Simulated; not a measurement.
# Al3B2Sb: one candidate of a structure search, part 2 of 3

The task: take a trial cell of Al3B2Sb to zero force and stress.

DFT PBE, scalar-relativistic, plane waves, PAW. The steps go on from the part before.

### 3 Coarse relaxation

Input file input.yaml:

```yaml
crystal:
  lattice:
    - [3.38451396, 0.0, 0.0]
    - [0.0, 3.38451396, 0.0]
    - [0.0, 0.0, 7.35388441]
  atoms:
    - { symbol: Al, position: [0.5, 0.0, 0.62505198] }
    - { symbol: Al, position: [0.0, 0.5, 0.37494802] }
    - { symbol: Al, position: [0.5, 0.5, 0.0] }
    - { symbol: B, position: [0.5, 0.0, 0.26260599] }
    - { symbol: B, position: [0.0, 0.5, 0.73739401] }
    - { symbol: Sb, position: [0.0, 0.0, 0.0] }
basis:
  ecutwfc: 420
kpoints:
  mp_grid: { grid: [6, 6, 4] }
hamiltonian:
  xc: pbe
scf:
  occupations: { method: gaussian, width: 0.1 }
  lower_state_search: "off"
output:
  forces: true
  stress: true
  eigenvalues: true
relax:
  adjacent_minimum: "off"
  f_tol: 0.04
  max_steps: 70
  cell: { stress_tol: 0.4 }
```

Started as:

```bash
dft run input.yaml --threads 1 --pin off --max-ram 2560MiB --backend cpu --events-out ev --progress --plain --runs-dir out
```

Standard output:

```text
Warning: RAYON_NUM_THREADS=1 ignored (pool sized by the plan → 1); use --threads N
Engine: dft, x86_64-unknown-linux-gnu
Pseudopotentials: kind: paw
Pseudopotential: Al, paw, valence charge 3, recommended cutoff 420 eV (normal), Al.paw
Pseudopotential: B, paw, valence charge 3, recommended cutoff 420 eV (normal), B.paw
Pseudopotential: Sb, paw, valence charge 15, recommended cutoff 420 eV (normal), Sb.paw
Functional definition: PBE
  parameter kappa = 0.804
  parameter beta = 0.06672455060314922
  exchange = pbe_x(kappa = kappa, mu = beta*pi^2/3)
  correlation = pbe_c(beta = beta)
Crystal: 6 atoms, lattice volume = 84.238 Å³
Basis set: ecut = 420 eV, 1649 PW (Γ), exchange–correlation on 48×48×100 points (8 copies of the dense FFT grid, shifted against one another)
Bands: 21, of which v1, the nominal top of the filled ones, is band 15 counted from 1 (14 counted from 0)
Symmetry: 8 space group operations
Space group: P-4m2 (ITA 115), of the structure as read, at distance tolerance 4.4e-5 Å
k-points: 30 of 144 (time reversal used)
Non-local potential: Al, projectors of the file, l = 0: 2, l = 1: 2, l = 2: 1
Non-local potential: B, projectors of the file, l = 0: 2, l = 1: 2, l = 2: 1
Non-local potential: Sb, projectors of the file, l = 0: 2, l = 1: 2, l = 2: 2, l = 3: 2
PAW form: soft (Blöchl's): semilocal exchange-correlation on the pseudo side does not see the compensation charge
PAW one-centre angular grid: Al, 110 points (default); XC on 64 Gauss nodes
PAW one-centre angular grid: B, 110 points (default); XC on 64 Gauss nodes
PAW one-centre angular grid: Sb, 590 points (default); XC on 64 Gauss nodes
Initial density: superposition of atomic densities (neutral atoms: chi_scale 0, normalization atom), corrected by the library's trained network
Initial wavefunctions: pseudopotential atomic-orbital guess
Functional: x = pbe(κ = 0.804, μ = 0.2195149727645171), c = pbe(β = 0.06672455060314922)
SCF iter   1: F=—  HF=-8401.991082 eV  |F-HF|=—  |Δ(HF+E_count)|=         —  Δρ=3.44e-3  dr2=2.54e-2  ethr=1.77e-3  ⟨swp⟩=5.9  Hψ=3385  notcnv=0
preconditioner: auto → Kerker (q_TF=auto, 2.297 Å⁻¹)  [metal: Δε(μ)=0.006 eV  Ē_g=7.919 eV  σ=0.100 eV  W_gap=0.04  n_scr=16 (ndim 8)  ℏωp=18.1 eV  f_vac=0.000  D(μ)=4.78/eV (n_scr^D=54)]
SCF iter   2: F=—  HF=-8401.988780 eV  |F-HF|=—  |Δ(HF+E_count)|=   2.30e-3  Δρ=2.11e-3  dr2=8.76e-3  ethr=8.47e-5  ⟨swp⟩=1.3  Hψ=879  notcnv=0  defer=1
SCF iter   3: F=—  HF=-8401.987212 eV  |F-HF|=—  |Δ(HF+E_count)|=   1.57e-3  Δρ=2.71e-4  dr2=2.67e-4  ethr=2.92e-5  ⟨swp⟩=2.0  Hψ=700  notcnv=0  defer=1
SCF iter   4: F=—  HF=-8401.987173 eV  |F-HF|=—  |Δ(HF+E_count)|=   3.84e-5  Δρ=1.16e-4  dr2=1.60e-5  ethr=8.91e-7  ⟨swp⟩=2.3  Hψ=855  notcnv=0  defer=1
SCF iter   5: F=—  HF=-8401.987245 eV  |F-HF|=—  |Δ(HF+E_count)|=   7.18e-5  Δρ=2.40e-5  dr2=8.39e-7  ethr=5.33e-8  ⟨swp⟩=2.6  Hψ=877  notcnv=0  defer=1
SCF iter   6: F=-8401.987245 eV  HF=-8401.987245 eV  |F-HF|=3.03e-8  |Δ(HF+E_count)|=   2.08e-7  Δρ=5.73e-6  dr2=5.01e-8  ethr=3.33e-10  ⟨swp⟩=8.4  Hψ=3259  notcnv=0
SCF 1 converged in 6 iterations: F = -8401.987245 eV  dr2 = 5.01e-8
relax step   1: F+E_penalty+E_count = -8401.98724504 eV  Δ(F+E_penalty+E_count) = +0.000e0 eV  max|allowed force component| = 1.818e0 eV/Å  Δτ_max = 0.0000 Å  P = +14.198 GPa  Ω = 84.238 Å³  (6 SCF iters, dr2 threshold 1.00e-7 eV, accepted)
Crystal: 6 atoms, lattice volume = 89.809 Å³
Basis set: ecut = 420 eV, 1763 PW (Γ), exchange–correlation on 48×48×100 points (8 copies of the dense FFT grid, shifted against one another)
Initial density: handed on by an earlier stage of this run
Initial wavefunctions: those handed on with the density
iter 1 solved again at ethr=1.18e-3 eV; its pass at ethr=3.10e-3 eV (dr2=3.55e-1 eV) is discarded
SCF iter   1: F=—  HF=-8403.437165 eV  |F-HF|=—  |Δ(HF+E_count)|=         —  Δρ=1.00e-2  dr2=3.56e-1  ethr=1.18e-3  ⟨swp⟩=1.0  Hψ=4396  notcnv=0
preconditioner: auto → Kerker (q_TF=auto, 2.273 Å⁻¹)  [metal: Δε(μ)=0.031 eV  Ē_g=7.555 eV  σ=0.100 eV  W_gap=0.17  n_scr=16 (ndim 8)  ℏωp=17.5 eV  f_vac=0.000  D(μ)=3.50/eV (n_scr^D=38)]
SCF iter   2: F=—  HF=-8403.387853 eV  |F-HF|=—  |Δ(HF+E_count)|=   4.93e-2  Δρ=5.79e-3  dr2=1.26e-1  ethr=1.18e-3  ⟨swp⟩=1.0  Hψ=630  notcnv=0
SCF iter   3: F=—  HF=-8403.362919 eV  |F-HF|=—  |Δ(HF+E_count)|=   2.49e-2  Δρ=7.32e-4  dr2=9.95e-4  ethr=4.21e-4  ⟨swp⟩=2.0  Hψ=915  notcnv=0
SCF iter   4: F=—  HF=-8403.362817 eV  |F-HF|=—  |Δ(HF+E_count)|=   1.01e-4  Δρ=1.86e-4  dr2=3.99e-5  ethr=3.32e-6  ⟨swp⟩=2.2  Hψ=944  notcnv=0
SCF iter   5: F=—  HF=-8403.362827 eV  |F-HF|=—  |Δ(HF+E_count)|=   9.73e-6  Δρ=4.16e-5  dr2=1.50e-6  ethr=1.33e-7  ⟨swp⟩=2.7  Hψ=1095  notcnv=0
SCF iter   6: F=-8403.362826 eV  HF=-8403.362826 eV  |F-HF|=4.00e-8  |Δ(HF+E_count)|=   3.95e-7  Δρ=9.61e-6  dr2=9.30e-8  ethr=2.00e-9  ⟨swp⟩=6.3  Hψ=2949  notcnv=0
SCF 2 converged in 6 iterations: F = -8403.362826 eV  dr2 = 9.30e-8
relax step   2: F+E_penalty+E_count = -8403.36282635 eV  Δ(F+E_penalty+E_count) = -1.376e0 eV  max|allowed force component| = 1.183e0 eV/Å  Δτ_max = 0.1871 Å  P = +2.277 GPa  Ω = 89.809 Å³  energy of the carried Pulay correction = -3.398e-3 eV  (6 SCF iters, dr2 threshold 6.00e-7 eV, accepted)
Crystal: 6 atoms, lattice volume = 89.018 Å³
Basis set: ecut = 420 eV, 1735 PW (Γ), exchange–correlation on 48×48×100 points (8 copies of the dense FFT grid, shifted against one another)
iter 1 solved again at ethr=2.99e-3 eV; its pass at ethr=3.10e-3 eV (dr2=8.96e-1 eV) is discarded
SCF iter   1: F=—  HF=-8403.737021 eV  |F-HF|=—  |Δ(HF+E_count)|=         —  Δρ=1.77e-2  dr2=9.11e-1  ethr=2.99e-3  ⟨swp⟩=1.0  Hψ=4138  notcnv=0
preconditioner: auto → Kerker (q_TF=auto, 2.276 Å⁻¹)  [metal: Δε(μ)=0.057 eV  Ē_g=7.550 eV  σ=0.100 eV  W_gap=0.31  n_scr=16 (ndim 8)  ℏωp=17.6 eV  f_vac=0.000  D(μ)=3.77/eV (n_scr^D=38)]
SCF iter   2: F=—  HF=-8403.599290 eV  |F-HF|=—  |Δ(HF+E_count)|=   1.38e-1  Δρ=9.43e-3  dr2=2.80e-1  ethr=2.99e-3  ⟨swp⟩=1.0  Hψ=631  notcnv=0
SCF iter   3: F=—  HF=-8403.540898 eV  |F-HF|=—  |Δ(HF+E_count)|=   5.84e-2  Δρ=1.07e-3  dr2=1.80e-3  ethr=9.35e-4  ⟨swp⟩=2.0  Hψ=948  notcnv=0  defer=3
SCF iter   4: F=—  HF=-8403.540850 eV  |F-HF|=—  |Δ(HF+E_count)|=   4.88e-5  Δρ=3.28e-4  dr2=2.14e-4  ethr=6.01e-6  ⟨swp⟩=2.0  Hψ=938  notcnv=0  defer=3
SCF iter   5: F=—  HF=-8403.540865 eV  |F-HF|=—  |Δ(HF+E_count)|=   1.55e-5  Δρ=5.55e-5  dr2=2.86e-6  ethr=7.14e-7  ⟨swp⟩=2.3  Hψ=804  notcnv=0  defer=3
SCF iter   6: F=-8403.540865 eV  HF=-8403.540865 eV  |F-HF|=4.59e-8  |Δ(HF+E_count)|=   2.78e-7  Δρ=1.76e-5  dr2=2.33e-7  ethr=2.00e-9  ⟨swp⟩=8.4  Hψ=3152  notcnv=0
SCF 3 converged in 6 iterations: F = -8403.540865 eV  dr2 = 2.33e-7
relax step   3: F+E_penalty+E_count = -8403.54086485 eV  Δ(F+E_penalty+E_count) = -1.780e-1 eV  max|allowed force component| = 1.222e0 eV/Å  Δτ_max = 0.1947 Å  P = +4.622 GPa  Ω = 89.018 Å³  energy of the carried Pulay correction = -2.928e-3 eV  (6 SCF iters, dr2 threshold 6.00e-7 eV, accepted)
[... from here on, the SCF cycles and remarks between the steps are left out ...]
relax step   4: F+E_penalty+E_count = -8403.66680659 eV  Δ(F+E_penalty+E_count) = -1.259e-1 eV  max|allowed force component| = 3.014e-1 eV/Å  Δτ_max = 0.1027 Å  P = +1.397 GPa  Ω = 90.246 Å³  energy of the carried Pulay correction = -3.655e-3 eV  (6 SCF iters, dr2 threshold 6.00e-7 eV, accepted)
relax step   5: F+E_penalty+E_count = -8403.68731347 eV  Δ(F+E_penalty+E_count) = -2.051e-2 eV  max|allowed force component| = 9.795e-2 eV/Å  Δτ_max = 0.0138 Å  P = -1.853 GPa  Ω = 93.964 Å³  energy of the carried Pulay correction = -5.794e-3 eV  (5 SCF iters, dr2 threshold 6.00e-7 eV, accepted)
relax step   6: F+E_penalty+E_count = -8403.71034674 eV  Δ(F+E_penalty+E_count) = -2.303e-2 eV  max|allowed force component| = 1.315e-1 eV/Å  Δτ_max = 0.0110 Å  P = -0.682 GPa  Ω = 92.512 Å³  energy of the carried Pulay correction = -4.969e-3 eV  (5 SCF iters, dr2 threshold 6.00e-7 eV, accepted)
relax step   7: F+E_penalty+E_count = -8403.71391068 eV  Δ(F+E_penalty+E_count) = -3.564e-3 eV  max|allowed force component| = 6.849e-1 eV/Å  Δτ_max = 0.0295 Å  P = +2.050 GPa  Ω = 89.918 Å³  energy of the carried Pulay correction = -3.462e-3 eV  (6 SCF iters, dr2 threshold 6.00e-7 eV, accepted)
relax step   8: F+E_penalty+E_count = -8403.75336652 eV  Δ(F+E_penalty+E_count) = -3.946e-2 eV  max|allowed force component| = 2.681e-1 eV/Å  Δτ_max = 0.0170 Å  P = +0.575 GPa  Ω = 90.872 Å³  energy of the carried Pulay correction = -4.021e-3 eV  (6 SCF iters, dr2 threshold 6.00e-7 eV, accepted)
relax step   9: F+E_penalty+E_count = -8403.76886020 eV  Δ(F+E_penalty+E_count) = -1.549e-2 eV  max|allowed force component| = 1.350e-1 eV/Å  Δτ_max = 0.0538 Å  P = -0.023 GPa  Ω = 91.367 Å³  energy of the carried Pulay correction = -4.309e-3 eV  (5 SCF iters, dr2 threshold 6.00e-7 eV, accepted)
relax step  10: F+E_penalty+E_count = -8403.80007655 eV  Δ(F+E_penalty+E_count) = -3.122e-2 eV  max|allowed force component| = 1.686e-1 eV/Å  Δτ_max = 0.0835 Å  P = +0.143 GPa  Ω = 91.159 Å³  energy of the carried Pulay correction = -4.188e-3 eV  (5 SCF iters, dr2 threshold 6.00e-7 eV, accepted)
relax step  11: F+E_penalty+E_count = -8403.87146837 eV  Δ(F+E_penalty+E_count) = -7.139e-2 eV  max|allowed force component| = 3.880e-1 eV/Å  Δτ_max = 0.1943 Å  P = +1.642 GPa  Ω = 90.353 Å³  energy of the carried Pulay correction = -3.718e-3 eV  (6 SCF iters, dr2 threshold 6.00e-7 eV, accepted)
relax step  12: F+E_penalty+E_count = -8404.02994150 eV  Δ(F+E_penalty+E_count) = -1.585e-1 eV  max|allowed force component| = 2.166e-1 eV/Å  Δτ_max = 0.1590 Å  P = +3.032 GPa  Ω = 91.304 Å³  energy of the carried Pulay correction = -4.273e-3 eV  (6 SCF iters, dr2 threshold 6.00e-7 eV, accepted)
relax step  13: F+E_penalty+E_count = -8404.05059307 eV  Δ(F+E_penalty+E_count) = -2.065e-2 eV  max|allowed force component| = 2.023e-1 eV/Å  Δτ_max = 0.1278 Å  P = +0.084 GPa  Ω = 95.538 Å³  energy of the carried Pulay correction = -6.672e-3 eV  (5 SCF iters, dr2 threshold 6.00e-7 eV, accepted)
relax step  14: F+E_penalty+E_count = -8404.06804083 eV  Δ(F+E_penalty+E_count) = -1.745e-2 eV  max|allowed force component| = 1.145e-1 eV/Å  Δτ_max = 0.0365 Å  P = -1.365 GPa  Ω = 96.641 Å³  energy of the carried Pulay correction = -7.280e-3 eV  (5 SCF iters, dr2 threshold 6.00e-7 eV, accepted)
relax step  15: F+E_penalty+E_count = -8404.07357633 eV  Δ(F+E_penalty+E_count) = -5.535e-3 eV  max|allowed force component| = 1.403e-1 eV/Å  Δτ_max = 0.0136 Å  P = +0.679 GPa  Ω = 94.425 Å³  energy of the carried Pulay correction = -6.053e-3 eV  (5 SCF iters, dr2 threshold 6.00e-7 eV, accepted)
relax step  16: F+E_penalty+E_count = -8404.07698929 eV  Δ(F+E_penalty+E_count) = -3.413e-3 eV  max|allowed force component| = 9.195e-3 eV/Å  Δτ_max = 0.0119 Å  P = +0.058 GPa  Ω = 95.041 Å³  energy of the carried Pulay correction = -6.397e-3 eV  (4 SCF iters, dr2 threshold 6.00e-7 eV, accepted)
relax step  17: F+E_penalty+E_count = -8404.21099111 eV  Δ(F+E_penalty+E_count) = -1.340e-1 eV  max|allowed force component| = 3.425e-3 eV/Å  Δτ_max = 0.0000 Å  P = +1.521 GPa  Ω = 95.041 Å³  stress off target by 2.24e0 GPa  SCF on the basis re-selected at this cell (its energy is not comparable with the rows above)  (6 SCF iters)
relax step  18: F+E_penalty+E_count = -8404.29615251 eV  Δ(F+E_penalty+E_count) = -8.516e-2 eV  max|allowed force component| = 1.159e-1 eV/Å  Δτ_max = 0.1826 Å  P = +0.737 GPa  Ω = 98.343 Å³  energy of the carried Pulay correction = -1.992e-3 eV  (5 SCF iters, dr2 threshold 6.00e-7 eV, accepted)
relax step  19: F+E_penalty+E_count = -8404.23508490 eV  Δ(F+E_penalty+E_count) = +6.107e-2 eV  max|allowed force component| = 7.085e-2 eV/Å  Δτ_max = 0.1150 Å  P = -0.457 GPa  Ω = 100.321 Å³  energy of the carried Pulay correction = -3.429e-3 eV  (6 SCF iters, dr2 threshold 6.00e-7 eV, rejected (line search))
relax step  20: F+E_penalty+E_count = -8404.30853486 eV  Δ(F+E_penalty+E_count) = -1.238e-2 eV  max|allowed force component| = 6.310e-2 eV/Å  Δτ_max = 0.0188 Å  P = -0.025 GPa  Ω = 99.420 Å³  energy of the carried Pulay correction = -2.734e-3 eV  (7 SCF iters, accepted)
relax step  21: F+E_penalty+E_count = -8404.31029641 eV  Δ(F+E_penalty+E_count) = -1.762e-3 eV  max|allowed force component| = 2.557e-2 eV/Å  Δτ_max = 0.0281 Å  P = -0.046 GPa  Ω = 99.270 Å³  energy of the carried Pulay correction = -2.628e-3 eV  (5 SCF iters, dr2 threshold 2.49e-7 eV, accepted)
Basis set: ecut = 420 eV, 1929 PW (Γ), exchange–correlation on 60×60×72 points (8 copies of the dense FFT grid, shifted against one another)
iter 1 solved again at ethr=2.39e-7 eV; its pass at ethr=3.10e-3 eV (dr2=7.16e-5 eV) is discarded
SCF iter   1: F=—  HF=-8404.314846 eV  |F-HF|=—  |Δ(HF+E_count)|=         —  Δρ=1.33e-4  dr2=1.93e-6  ethr=2.39e-7  ⟨swp⟩=3.2  Hψ=4906  notcnv=0
preconditioner: auto → Kerker (q_TF=auto, 2.235 Å⁻¹)  [metal: Δε(μ)=0.028 eV  Ē_g=7.213 eV  σ=0.100 eV  W_gap=0.15  n_scr=18 (ndim 8)  ℏωp=16.7 eV  f_vac=0.000  D(μ)=1.50/eV (n_scr^D=6)]
SCF iter   2: F=—  HF=-8404.315024 eV  |F-HF|=—  |Δ(HF+E_count)|=   1.78e-4  Δρ=7.19e-5  dr2=5.44e-7  ethr=6.43e-9  ⟨swp⟩=2.0  Hψ=923  notcnv=0
SCF iter   3: F=—  HF=-8404.315030 eV  |F-HF|=—  |Δ(HF+E_count)|=   6.18e-6  Δρ=4.24e-6  dr2=8.43e-9  ethr=1.81e-9  ⟨swp⟩=2.0  Hψ=933  notcnv=0
SCF iter   4: F=-8404.315030 eV  HF=-8404.315030 eV  |F-HF|=6.18e-11  |Δ(HF+E_count)|=   8.88e-9  Δρ=9.01e-7  dr2=9.73e-10  ethr=1.28e-11  ⟨swp⟩=6.2  Hψ=2488  notcnv=0
SCF 22 converged in 4 iterations: F = -8404.315030 eV  dr2 = 9.73e-10
relax step  22: F+E_penalty+E_count = -8404.31503038 eV  Δ(F+E_penalty+E_count) = -4.734e-3 eV  max|allowed force component| = 2.621e-2 eV/Å  Δτ_max = 0.0000 Å  P = -0.033 GPa  Ω = 99.270 Å³  stress off target by 8.94e-2 GPa  SCF on the basis re-selected at this cell (its energy is not comparable with the rows above)  (4 SCF iters)
basis re-selected at this cell: Δ(F+E_penalty+E_count) = -4.734e-3 eV, ΔP = +0.013 GPa vs the last step (what re-selecting the basis moved, of the pressure what is left beyond the Pulay correction that the steps carried, after the strain that the cell walked since its last selection, with what the two solves' SCF thresholds leave and, on support functions, any second-order correction that the steps lacked; it is no measure of the basis error at this ecutwfc). The dense FFT grid was sized anew with the basis: this SCF ran on 30×30×36 points, the steps before it on 30×30×40, so part of this shift can come from that change (see relax.cell in the input reference). This SCF's stress stands 8.94e-2 GPa from its target on what of the cell is left free (relax.cell.stress_tol is 4.00e-1 GPa) and its largest allowed force component is 2.62e-2 eV/Å (relax.f_tol is 4.00e-2 eV/Å): within both
SCF converged after 4 iterations
Free energy (F): -8404.315030 eV
Harris-Foulkes:  -8404.315030 eV  (|F-HF|=6.18e-11)
Internal energy: -8404.307532 eV  (E = F + TS)
E sigma→0 (E₀):  -8404.311281 eV
Entropy (-TS):   -0.007499 eV (-1.250 meV/atom)
Fermi energy:    8.439262 eV
--- Per-component energies (eV) ---
  E_band       = -141.129543
  E_kinetic    = 359.099956
  E_local      = -2133.841859  (includes V_loc(G=0)·N_el)
  E_nonlocal   = 421.401466
  E_hartree    = 989.264962
  E_xc         = -317.645592
  E_vxc        = -253.881280  (∫ρ·V_xc dr)
  E_paw        = -6135.313207  (= ΣΔE_a)
  E_vpaw       = -512.437056  (= ΣTr[D̂ρ^β])
  E_aug_tail   = -0.000012  (compensation charges beyond the density's cutoff)
  E_ewald      = -1587.273246
  E_smearing   = -0.007499  (= −TS)
  E_closure    = -0.000000  (closes the sum)
  Σ components = -8404.315030   (vs F -8404.315030, Δ=0.00e0)
--- Forces (eV/Å), atoms counted from 1 ---
  atom   1  Al     0.00000000     0.00000000     0.02620969
  atom   2  Al     0.00000000     0.00000000    -0.02620969
  atom   3  Al    -0.00000000     0.00000000     0.00000000
  atom   4  B     -0.00000000     0.00000000    -0.00606378
  atom   5  B     -0.00000000     0.00000000     0.00606378
  atom   6  Sb     0.00000000    -0.00000000     0.00000000
  max |Σ_I F_I| component: 1.15e-16 eV/Å
--- Stress (GPa, compression-positive) ---
       -0.005236       0.000000       0.000000
        0.000000      -0.005236      -0.000000
        0.000000      -0.000000      -0.089449
  P = ⅓ Tr σ = -0.0333 GPa (-0.333 kbar)
--- Band table (eV; the first three rows and the last of 30) ---
  k-point 0: bands = ["-21.0035", "-20.9841", "-20.9799", "-20.9799", "-20.9696", "-4.4762", "1.1126", "1.7932", "3.3608", "3.3608", "4.3382", "4.8992", "7.2104", "7.8148", "7.8347", "7.8347", "10.0757", "10.0873", "10.0873", "11.4622", "11.4622"]
  k-point 1: bands = ["-21.0035", "-20.9841", "-20.9799", "-20.9799", "-20.9695", "-4.3344", "-0.2354", "3.1112", "3.5111", "3.5111", "4.5967", "5.5974", "5.9802", "7.1005", "7.1005", "8.9284", "9.3825", "10.1129", "10.1129", "12.7999", "12.9674"]
  k-point 2: bands = ["-21.0035", "-20.9840", "-20.9800", "-20.9800", "-20.9693", "-4.1637", "-0.9454", "3.6959", "3.6959", "4.1459", "4.2175", "5.2653", "6.5012", "6.5012", "7.4278", "8.5494", "9.0174", "10.2474", "10.2474", "11.5232", "12.9705"]
  k-point 29: bands = ["-20.9933", "-20.9878", "-20.9808", "-20.9808", "-20.9653", "-2.0519", "0.0410", "0.0410", "2.3178", "2.5545", "2.5545", "3.0320", "4.1753", "9.4220", "9.4220", "10.7803", "11.3496", "12.5144", "12.5144", "12.6454", "13.3451"]
--- Relaxed structure (20 steps of the walk, 19 accepted, 2 SCFs on fresh bases) ---
  F+E_penalty+E_count = -8404.31503038 eV   max|allowed force component| = 2.621e-2 eV/Å   (the final SCF, on the basis selected at the relaxed cell)
  cell:  # Å, volume = 99.2695 Å³
    - [4.327329887781679, -8.921781293775283e-34, 1.2193101101492887e-32]
    - [-8.921781293775283e-34, 4.327329887781679, 0.0]
    - [2.649321502571742e-32, 0.0, 5.301219993488618]
  atoms:
    - { symbol: Al, position: [0.5, -7.571484102550992e-67, 0.5998391203228156] }
    - { symbol: Al, position: [-1.0047144429738788e-34, 0.5, 0.4001608796771844] }
    - { symbol: Al, position: [0.5, 0.5, -1.218776018157933e-18] }
    - { symbol: B, position: [0.5, -2.499628725735452e-67, 0.19802922064825082] }
    - { symbol: B, position: [1.0660642629430789e-33, 0.5, 0.8019707793517494] }
    - { symbol: Sb, position: [4.827964093228457e-34, 1.5384030373155698e-84, -1.218776018157933e-18] }
```

Run time: 2.1 min. Hardware: 1 thread of Intel Xeon at 2.70GHz, shared host; peak memory 0.39 GiB.

Relaxation path:

| step | E - E(step 1) (eV/cell) | largest force component (eV/Å) | pressure (GPa) | volume (Å³) |
| --- | --- | --- | --- | --- |
| 1 | 0.0000 | 1.8179 | 14.20 | 84.24 |
| 2 | -1.3756 | 1.1832 | 2.28 | 89.81 |
| 3 | -1.5536 | 1.2216 | 4.62 | 89.02 |
| 4 | -1.6796 | 0.3014 | 1.40 | 90.25 |
| 5 | -1.7001 | 0.0979 | -1.85 | 93.96 |
| 6 | -1.7231 | 0.1315 | -0.68 | 92.51 |
| 7 | -1.7267 | 0.6849 | 2.05 | 89.92 |
| 8 | -1.7661 | 0.2681 | 0.57 | 90.87 |
| 9 | -1.7816 | 0.1350 | -0.02 | 91.37 |
| 10 | -1.8128 | 0.1686 | 0.14 | 91.16 |
| 11 | -1.8842 | 0.3880 | 1.64 | 90.35 |
| 12 | -2.0427 | 0.2166 | 3.03 | 91.30 |
| 13 | -2.0633 | 0.2023 | 0.08 | 95.54 |
| 14 | -2.0808 | 0.1145 | -1.36 | 96.64 |
| 15 | -2.0863 | 0.1403 | 0.68 | 94.42 |
| 16 | -2.0897 | 0.0092 | 0.06 | 95.04 |
| 17 | -2.2237 | 0.0034 | 1.52 | 95.04 |
| 18 | -2.3089 | 0.1159 | 0.74 | 98.34 |
| 19 | -2.2478 | 0.0709 | -0.46 | 100.32 |
| 20 | -2.3213 | 0.0631 | -0.02 | 99.42 |
| 21 | -2.3231 | 0.0256 | -0.05 | 99.27 |
| 22 | -2.3278 | 0.0262 | -0.03 | 99.27 |

Step 1 is the start. Steps 17, 22 each repeat the geometry before them on a plane-wave basis chosen anew, so the energy can jump there without any move. Step 19 was tried and not accepted.

|  | before | after | change |
| --- | --- | --- | --- |
| a (Å) | 3.385 | 4.327 | +27.9 % |
| b (Å) | 3.385 | 4.327 | +27.9 % |
| c (Å) | 7.354 | 5.301 | -27.9 % |
| volume (Å³/atom) | 14.04 | 16.54 | +17.8 % |
| shortest distance (Å) | 2.393 | 2.130 | -11.0 % |
| space group (0.01 Å) | P-4m2 | P-4m2 | same |

The run keeps the 8 symmetry operations of the start, so it could not have lowered the symmetry.

[end of part 2 of 3]
